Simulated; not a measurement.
# NaWO3: biaxial against axial strain

Aim: for NaWO3, strain the cell in the xy plane and along z independently.

Computed with an electronic-structure code (DFT LDA, scalar-relativistic, plane waves, PAW, unless a step's input says otherwise).

**1. Starting point**

Symmetry: Pm-3m, No. 221, cubic system. Conventional cell: a = 3.850 Å, b = 3.850 Å, c = 3.850 Å, α = 90.00°, β = 90.00°, γ = 90.00°. Na (site symmetry m-3m) has 12 O at 2.72 Å as nearest neighbours. Around W (site symmetry m-3m) lie 6 O at 1.93 Å. O (site symmetry 4/mmm) has 2 W at 1.93 Å and 4 Na at 2.72 Å as nearest neighbours.

Coordinates:

```
CELL_PARAMETERS angstrom
3.85000 0.00000 0.00000
0.00000 3.85000 0.00000
0.00000 0.00000 3.85000
ATOMIC_POSITIONS crystal
Na 0.00000 0.00000 0.00000
W 0.50000 0.50000 0.50000
O 0.50000 0.50000 0.00000
O 0.00000 0.50000 0.50000
O 0.50000 0.00000 0.50000
```

No relaxation comes first: the listed cell is the starting point.

**2. The undisturbed cell**

Contents of input.yaml:

```yaml
crystal:
  lattice:
    - [3.85, 0.0, 0.0]
    - [0.0, 3.85, 0.0]
    - [0.0, 0.0, 3.85]
  atoms:
    - { symbol: Na, position: [0.0, 0.0, 0.0] }
    - { symbol: W, position: [0.5, 0.5, 0.5] }
    - { symbol: O, position: [0.5, 0.5, 0.0] }
    - { symbol: O, position: [0.0, 0.5, 0.5] }
    - { symbol: O, position: [0.5, 0.0, 0.5] }
basis:
  ecutwfc: 420
kpoints:
  mp_grid: { grid: [12, 12, 12] }
hamiltonian:
  xc: lda
scf:
  occupations: { method: gaussian, width: 0.15 }
output:
  forces: true
  stress: true
  eigenvalues: true
```

The log of the run, cut to the lines that bear on the results:

```text
Warning: RAYON_NUM_THREADS=1 ignored (pool sized by the plan → 1); use --threads N
[...]
Pseudopotentials: kind: paw
Pseudopotential: Na, paw, valence charge 9, recommended cutoff 420 eV (normal), Na.paw
Pseudopotential: W, paw, valence charge 14, recommended cutoff 420 eV (normal), W.paw
Pseudopotential: O, paw, valence charge 6, recommended cutoff 420 eV (normal), O.paw
Functional definition: SPW92
[...]
Crystal: 5 atoms, lattice volume = 57.067 Å³
Basis set: ecut = 420 eV, 1141 PW (Γ)
Bands: 26, of which v1, the nominal top of the filled ones, is band 21 counted from 1 (20 counted from 0)
Symmetry: 48 space group operations
Space group: Pm-3m (ITA 221), of the structure as read, at distance tolerance 3.9e-5 Å
k-points: 84 of 1728
[...]
SCF iter   1: F=—  HF=-13265.782813 eV  |F-HF|=—  |Δ(HF+E_count)|=         —  Δρ=1.91e-2  dr2=1.88e-1  ethr=1.77e-3  ⟨swp⟩=5.2  Hψ=9752  notcnv=0
[...]
SCF iter   8: F=-13265.733390 eV  HF=-13265.733390 eV  |F-HF|=5.64e-11  |Δ(HF+E_count)|=   1.23e-9  Δρ=4.03e-6  dr2=1.09e-8  ethr=2.44e-10  ⟨swp⟩=8.0  Hψ=8461  notcnv=0
[...]
SCF converged after 8 iterations
Free energy (F): -13265.733390 eV
[...]
E sigma→0 (E₀):  -13265.729339 eV
Entropy (-TS):   -0.008103 eV (-1.621 meV/atom)
Fermi energy:    11.232609 eV
[...]
--- Forces (eV/Å), atoms counted from 1 ---
  atom   1  Na    -0.00000000    -0.00000000     0.00000000
  atom   2  W      0.00000000    -0.00000000    -0.00000000
  atom   3  O      0.00000000     0.00000000     0.00000000
  atom   4  O      0.00000000    -0.00000000    -0.00000000
  atom   5  O      0.00000000    -0.00000000    -0.00000000
[...]
--- Stress (GPa, compression-positive) ---
       -0.896279       0.000000       0.000000
       -0.000000      -0.896279       0.000000
        0.000000       0.000000      -0.896279
  P = ⅓ Tr σ = -0.8963 GPa (-8.963 kbar)
--- Band table (eV; the first three rows and the last of 84) ---
  k-point 0: bands = ["-64.8712", "-40.8389", "-29.1996", "-29.1996", "-29.1996", "-13.3461", "-13.3461", "-13.3461", "-9.7045", "-8.7417", "-8.7417", "5.1862", "5.1862", "5.1862", "7.0264", "7.0264", "7.0264", "7.3680", "7.3680", "7.3680", "9.6124", "9.6124", "9.6124", "13.2498", [...]
[...]
```

Wall time 6 s (1 thread of an Arm CPU, shared host); peak memory 0.37 GiB.

The reference gives a free energy of -13265.7334 eV, pressure -0.90 GPa, largest force 0.000 eV/Å and gap on the mesh none (metal).

**3. Setting up biaxial against axial strain**

The cell is strained by p along both x and y and by q along z, with fractional coordinates fixed.

**4. p = -0.030, q = -0.030**

input.yaml: that of step 2 with these lines changed.

```diff
@@ -2,5 +2,5 @@
   lattice:
-    - [3.85, 0.0, 0.0]
-    - [0.0, 3.85, 0.0]
-    - [0.0, 0.0, 3.85]
+    - [3.7345, 0.0, 0.0]
+    - [0.0, 3.7345, 0.0]
+    - [0.0, 0.0, 3.7345]
   atoms:
```

The log of the run, cut to the lines that bear on the results:

```text
Warning: RAYON_NUM_THREADS=1 ignored (pool sized by the plan → 1); use --threads N
[...]
[... 5 set-up lines as earlier in the session ...]
[...]
Crystal: 5 atoms, lattice volume = 52.083 Å³
Basis set: ecut = 420 eV, 1021 PW (Γ)
Bands: 26, of which v1, the nominal top of the filled ones, is band 21 counted from 1 (20 counted from 0)
[... 1 set-up line as earlier in the session ...]
Space group: Pm-3m (ITA 221), of the structure as read, at distance tolerance 3.7e-5 Å
k-points: 84 of 1728
[...]
SCF iter   1: F=—  HF=-13265.434314 eV  |F-HF|=—  |Δ(HF+E_count)|=         —  Δρ=1.99e-2  dr2=1.79e-1  ethr=1.77e-3  ⟨swp⟩=5.2  Hψ=9784  notcnv=0
[...]
SCF iter   7: F=-13265.384166 eV  HF=-13265.384166 eV  |F-HF|=2.37e-8  |Δ(HF+E_count)|=   8.55e-7  Δρ=1.57e-5  dr2=9.43e-8  ethr=2.44e-10  ⟨swp⟩=7.0  Hψ=10390  notcnv=0
[...]
SCF converged after 7 iterations
Free energy (F): -13265.384166 eV
[...]
E sigma→0 (E₀):  -13265.380723 eV
Entropy (-TS):   -0.006886 eV (-1.377 meV/atom)
Fermi energy:    12.924199 eV
[...]
--- Forces (eV/Å), atoms counted from 1 ---
  atom   1  Na    -0.00000000     0.00000000     0.00000000
  atom   2  W      0.00000000    -0.00000000     0.00000000
  atom   3  O      0.00000000    -0.00000000    -0.00000000
  atom   4  O      0.00000000    -0.00000000    -0.00000000
  atom   5  O     -0.00000000    -0.00000000     0.00000000
[...]
--- Stress (GPa, compression-positive) ---
       25.436347       0.000000       0.000000
        0.000000      25.436347       0.000000
        0.000000       0.000000      25.436347
  P = ⅓ Tr σ = 25.4363 GPa (254.363 kbar)
--- Band table (eV; the first three rows and the last of 84) ---
[... band rows left out ...]
[...]
```

Wall time 5.5 s (1 thread of an Arm CPU, shared host); peak memory 0.36 GiB.

**5. p = -0.030, q = 0.000**

input.yaml: that of step 4 with these lines changed.

```diff
@@ -4,3 +4,3 @@
     - [0.0, 3.7345, 0.0]
-    - [0.0, 0.0, 3.7345]
+    - [0.0, 0.0, 3.85]
   atoms:
```

The log of the run, cut to the lines that bear on the results:

```text
[...]
SCF converged after 6 iterations
Free energy (F): -13265.530767 eV
[...]
E sigma→0 (E₀):  -13265.526306 eV
Entropy (-TS):   -0.008922 eV (-1.784 meV/atom)
Fermi energy:    12.324494 eV
[...]
--- Forces (eV/Å), atoms counted from 1 ---
  atom   1  Na    -0.00000000     0.00000000     0.00000000
  atom   2  W      0.00000000    -0.00000000    -0.00000000
  atom   3  O     -0.00000000    -0.00000000    -0.00000000
  atom   4  O      0.00000000    -0.00000000     0.00000000
  atom   5  O      0.00000000    -0.00000000    -0.00000000
[...]
--- Stress (GPa, compression-positive) ---
       21.618059       0.000000       0.000000
        0.000000      21.618059       0.000000
        0.000000       0.000000       4.862039
  P = ⅓ Tr σ = 16.0327 GPa (160.327 kbar)
--- Band table (eV; the first three rows and the last of 196) ---
  k-point 0: bands = ["-63.6884", "-39.9387", "-28.1591", "-28.1591", "-28.0550", "-12.4591", "-12.4462", "-12.4462", "-9.1669", "-8.2859", "-7.9122", "5.8435", "6.0986", "6.0986", "7.6725", "7.8566", "7.8566", "8.2634", "8.3000", "8.3000", "10.5854", "10.5854", "10.5908", "14.3693", [...]
[...]
```

Wall time 12 s (1 thread of an Arm CPU, shared host); peak memory 0.45 GiB.

**6. p = -0.030, q = 0.030**

input.yaml: that of step 5 with these lines changed.

```diff
@@ -4,3 +4,3 @@
     - [0.0, 3.7345, 0.0]
-    - [0.0, 0.0, 3.85]
+    - [0.0, 0.0, 3.9655]
   atoms:
```

The log of the run, cut to the lines that bear on the results:

```text
[...]
SCF converged after 7 iterations
Free energy (F): -13265.501328 eV
[...]
E sigma→0 (E₀):  -13265.496041 eV
Entropy (-TS):   -0.010574 eV (-2.115 meV/atom)
Fermi energy:    11.723842 eV
[...]
--- Forces (eV/Å), atoms counted from 1 ---
  atom   1  Na    -0.00000000     0.00000000     0.00000000
  atom   2  W      0.00000000     0.00000000     0.00000000
  atom   3  O      0.00000000     0.00000000     0.00000000
  atom   4  O      0.00000000     0.00000000     0.00000000
  atom   5  O      0.00000000     0.00000000     0.00000000
[...]
--- Stress (GPa, compression-positive) ---
       18.196316       0.000000       0.000000
        0.000000      18.196316       0.000000
        0.000000       0.000000      -9.912752
  P = ⅓ Tr σ = 8.8266 GPa (88.266 kbar)
--- Band table (eV; the first three rows and the last of 196) ---
  k-point 0: bands = ["-64.2690", "-40.3613", "-28.7223", "-28.7223", "-28.5440", "-12.8879", "-12.8623", "-12.8623", "-9.5716", "-8.7679", "-7.9881", "5.2964", "5.7305", "5.7305", "7.1710", "7.5029", "7.5029", "7.8242", "7.8973", "7.8973", "10.0995", "10.0995", "10.1039", "13.6688", [...]
[...]
```

It took 13 s on 1 thread of an Arm CPU, shared host; peak memory 0.46 GiB.

**7. At p = 0.000, q = -0.030**

input.yaml: that of step 6 with these lines changed.

```diff
@@ -2,5 +2,5 @@
   lattice:
-    - [3.7345, 0.0, 0.0]
-    - [0.0, 3.7345, 0.0]
-    - [0.0, 0.0, 3.9655]
+    - [3.85, 0.0, 0.0]
+    - [0.0, 3.85, 0.0]
+    - [0.0, 0.0, 3.7345]
   atoms:
```

The log of the run, cut to the lines that bear on the results:

```text
[...]
SCF converged after 8 iterations
Free energy (F): -13265.646367 eV
[...]
E sigma→0 (E₀):  -13265.641838 eV
Entropy (-TS):   -0.009058 eV (-1.812 meV/atom)
Fermi energy:    11.770236 eV
[...]
--- Forces (eV/Å), atoms counted from 1 ---
  atom   1  Na     0.00000000     0.00000000     0.00000000
  atom   2  W      0.00000000    -0.00000000    -0.00000000
  atom   3  O     -0.00000000    -0.00000000    -0.00000000
  atom   4  O      0.00000000     0.00000000     0.00000000
  atom   5  O      0.00000000    -0.00000000    -0.00000000
[...]
--- Stress (GPa, compression-positive) ---
        1.775952       0.000000       0.000000
        0.000000       1.775952       0.000000
        0.000000       0.000000      18.238722
  P = ⅓ Tr σ = 7.2635 GPa (72.635 kbar)
--- Band table (eV; the first three rows and the last of 196) ---
  k-point 0: bands = ["-64.2867", "-40.3913", "-28.7351", "-28.6357", "-28.6357", "-12.9043", "-12.9043", "-12.8938", "-9.4830", "-8.5408", "-8.2760", "5.5017", "5.5017", "5.7695", "7.3422", "7.3422", "7.5287", "7.8124", "7.8124", "7.8395", "10.0860", "10.0969", "10.0969", "13.7904", [...]
[...]
```

Run time: 14 s. Hardware: 1 thread of an Arm CPU, shared host; peak memory 0.46 GiB.

**8. Point p = 0.000, q = 0.030**

input.yaml: that of step 7 with these lines changed.

```diff
@@ -4,3 +4,3 @@
     - [0.0, 3.85, 0.0]
-    - [0.0, 0.0, 3.7345]
+    - [0.0, 0.0, 3.9655]
   atoms:
```

The log of the run, cut to the lines that bear on the results:

```text
Warning: RAYON_NUM_THREADS=1 ignored (pool sized by the plan → 1); use --threads N
[...]
[... 5 set-up lines as earlier in the session ...]
[...]
Crystal: 5 atoms, lattice volume = 58.779 Å³
Basis set: ecut = 420 eV, 1173 PW (Γ)
Bands: 26, of which v1, the nominal top of the filled ones, is band 21 counted from 1 (20 counted from 0)
Symmetry: 16 space group operations
Space group: P4/mmm (ITA 123), of the structure as read, at distance tolerance 3.9e-5 Å
k-points: 196 of 1728
[...]
SCF iter   1: F=—  HF=-13265.696508 eV  |F-HF|=—  |Δ(HF+E_count)|=         —  Δρ=1.89e-2  dr2=1.93e-1  ethr=1.77e-3  ⟨swp⟩=5.2  Hψ=22607  notcnv=0
[...]
SCF iter   7: F=-13265.647095 eV  HF=-13265.647095 eV  |F-HF|=2.68e-9  |Δ(HF+E_count)|=   4.51e-9  Δρ=2.65e-6  dr2=3.39e-9  ethr=2.28e-10  ⟨swp⟩=2.8  Hψ=17640  notcnv=0
[...]
SCF converged after 7 iterations
Free energy (F): -13265.647095 eV
[...]
E sigma→0 (E₀):  -13265.642211 eV
Entropy (-TS):   -0.009768 eV (-1.954 meV/atom)
Fermi energy:    10.691507 eV
[...]
--- Forces (eV/Å), atoms counted from 1 ---
  atom   1  Na    -0.00000000     0.00000000     0.00000000
  atom   2  W      0.00000000    -0.00000000    -0.00000000
  atom   3  O      0.00000000    -0.00000000    -0.00000000
  atom   4  O      0.00000000     0.00000000     0.00000000
  atom   5  O      0.00000000    -0.00000000    -0.00000000
[...]
--- Stress (GPa, compression-positive) ---
       -3.315166       0.000000       0.000000
        0.000000      -3.315166       0.000000
        0.000000       0.000000     -14.455212
  P = ⅓ Tr σ = -7.0285 GPa (-70.285 kbar)
--- Band table (eV; the first three rows and the last of 196) ---
[... band rows left out ...]
[...]
```

Wall time 15 s (1 thread of an Arm CPU, shared host); peak memory 0.47 GiB.

**9. At p = 0.030, q = -0.030**

input.yaml: that of step 8 with these lines changed.

```diff
@@ -2,5 +2,5 @@
   lattice:
-    - [3.85, 0.0, 0.0]
-    - [0.0, 3.85, 0.0]
-    - [0.0, 0.0, 3.9655]
+    - [3.9655, 0.0, 0.0]
+    - [0.0, 3.9655, 0.0]
+    - [0.0, 0.0, 3.7345]
   atoms:
```

The log of the run:

```text
Warning: RAYON_NUM_THREADS=1 ignored (pool sized by the plan → 1); use --threads N
Engine: dft, aarch64-unknown-linux-gnu
[... 5 set-up lines as earlier in the session ...]
  exchange = slater_x
  correlation = pw_c
Crystal: 5 atoms, lattice volume = 58.726 Å³
Basis set: ecut = 420 eV, 1125 PW (Γ)
Bands: 26, of which v1, the nominal top of the filled ones, is band 21 counted from 1 (20 counted from 0)
[... 2 set-up lines as earlier in the session ...]
k-points: 196 of 1728
Non-local potential: Na, projectors of the file, l = 0: 3, l = 1: 2, l = 2: 1
Non-local potential: W, projectors of the file, l = 0: 3, l = 1: 2, l = 2: 2, l = 3: 1
Non-local potential: O, projectors of the file, l = 0: 2, l = 1: 2, l = 2: 1
PAW form: soft (Blöchl's): semilocal exchange-correlation on the pseudo side does not see the compensation charge
PAW frozen core: Na, regenerated for the run's functional, and the local potential with it (the file was generated under x = pbe(κ = 0.804, μ = 0.2195149727645171), c = pbe(β = 0.06672455060314922))
PAW frozen core: W, regenerated for the run's functional, and the local potential with it (the file was generated under x = pbe(κ = 0.804, μ = 0.2195149727645171), c = pbe(β = 0.06672455060314922))
PAW frozen core: O, regenerated for the run's functional, and the local potential with it (the file was generated under x = pbe(κ = 0.804, μ = 0.2195149727645171), c = pbe(β = 0.06672455060314922))
PAW one-centre angular grid: Na, 110 points (default); XC on 64 Gauss nodes
PAW one-centre angular grid: W, 590 points (default); XC on 64 Gauss nodes
PAW one-centre angular grid: O, 110 points (default); XC on 64 Gauss nodes
Initial density: superposition of atomic densities (neutral atoms: chi_scale 0, normalization atom), corrected by the library's trained network
Initial wavefunctions: pseudopotential atomic-orbital guess
Functional: x = slater, c = lda
SCF iter   1: F=—  HF=-13265.549412 eV  |F-HF|=—  |Δ(HF+E_count)|=         —  Δρ=1.89e-2  dr2=1.95e-1  ethr=1.77e-3  ⟨swp⟩=5.1  Hψ=22662  notcnv=0
preconditioner: auto → LDOS  [metal: Δε(μ)=0.030 eV  Ē_g=15.429 eV  σ=0.150 eV  W_gap=0.11  n_scr=18 (ndim 8)  ℏωp=27.0 eV  f_vac=0.041  D(μ)=0.96/eV (n_scr^D=6)  β→1.0]
SCF iter   2: F=—  HF=-13265.541161 eV  |F-HF|=—  |Δ(HF+E_count)|=   8.25e-3  Δρ=1.89e-2  dr2=1.43e-1  ethr=4.75e-4  ⟨swp⟩=2.0  Hψ=10573  notcnv=0  defer=198
SCF iter   3: F=—  HF=-13265.500353 eV  |F-HF|=—  |Δ(HF+E_count)|=   4.08e-2  Δρ=1.80e-3  dr2=1.59e-3  ethr=3.50e-4  ⟨swp⟩=2.0  Hψ=8084  notcnv=0  defer=198
SCF iter   4: F=—  HF=-13265.500049 eV  |F-HF|=—  |Δ(HF+E_count)|=   3.04e-4  Δρ=6.75e-4  dr2=2.16e-4  ethr=3.88e-6  ⟨swp⟩=2.0  Hψ=7650  notcnv=0  defer=185
SCF iter   5: F=—  HF=-13265.500001 eV  |F-HF|=—  |Δ(HF+E_count)|=   4.85e-5  Δρ=7.70e-5  dr2=1.47e-6  ethr=5.27e-7  ⟨swp⟩=2.0  Hψ=6847  notcnv=0  defer=185
SCF iter   6: F=—  HF=-13265.500000 eV  |F-HF|=—  |Δ(HF+E_count)|=   4.40e-7  Δρ=2.46e-5  dr2=1.16e-7  ethr=2.44e-10  ⟨swp⟩=8.8  Hψ=24106  notcnv=0
Error: SIGTERM received: cancelled by the caller after 6 completed SCF iterations
```

Wall time 11 s (1 thread of an Arm CPU, shared host).

The run hit its time limit, so its numbers aren't used.

**10. The scan collected**

Energy above the undisturbed cell in meV/atom; points alike by symmetry are filled in, and a dash was not computed:

```
 p \ q  -0.030  -0.015  0.000  0.015  0.030
-0.030    69.8       –   40.5      –   46.4
-0.015       –       –      –      –      –
 0.000    17.4       –    0.0      –   17.3
 0.015       –       –      –      –      –
 0.030       –       –      –      –      –
```

Pressure in GPa:

| p \ q | -0.030 | -0.015 | 0.000 | 0.015 | 0.030 |
| --- | --- | --- | --- | --- | --- |
| -0.030 | 25.4 | – | 16.0 | – | 8.8 |
| -0.015 | – | – | – | – | – |
| 0.000 | 7.3 | – | -0.9 | – | -7.0 |
| 0.015 | – | – | – | – | – |
| 0.030 | – | – | – | – | – |

**11. Outcome**

| quantity | value |
| --- | --- |
| highest point | 69.8 meV/atom at (p, q) = (-0.030, -0.030) |
| lowest point away from the origin | 17.3 meV/atom at (0.000, 0.030) |

What this shows: The undisturbed cell is the lowest computed point. Spin-orbit coupling is left out for W. Spin polarisation is off in the runs that give these values; a magnetic solution could lie lower.
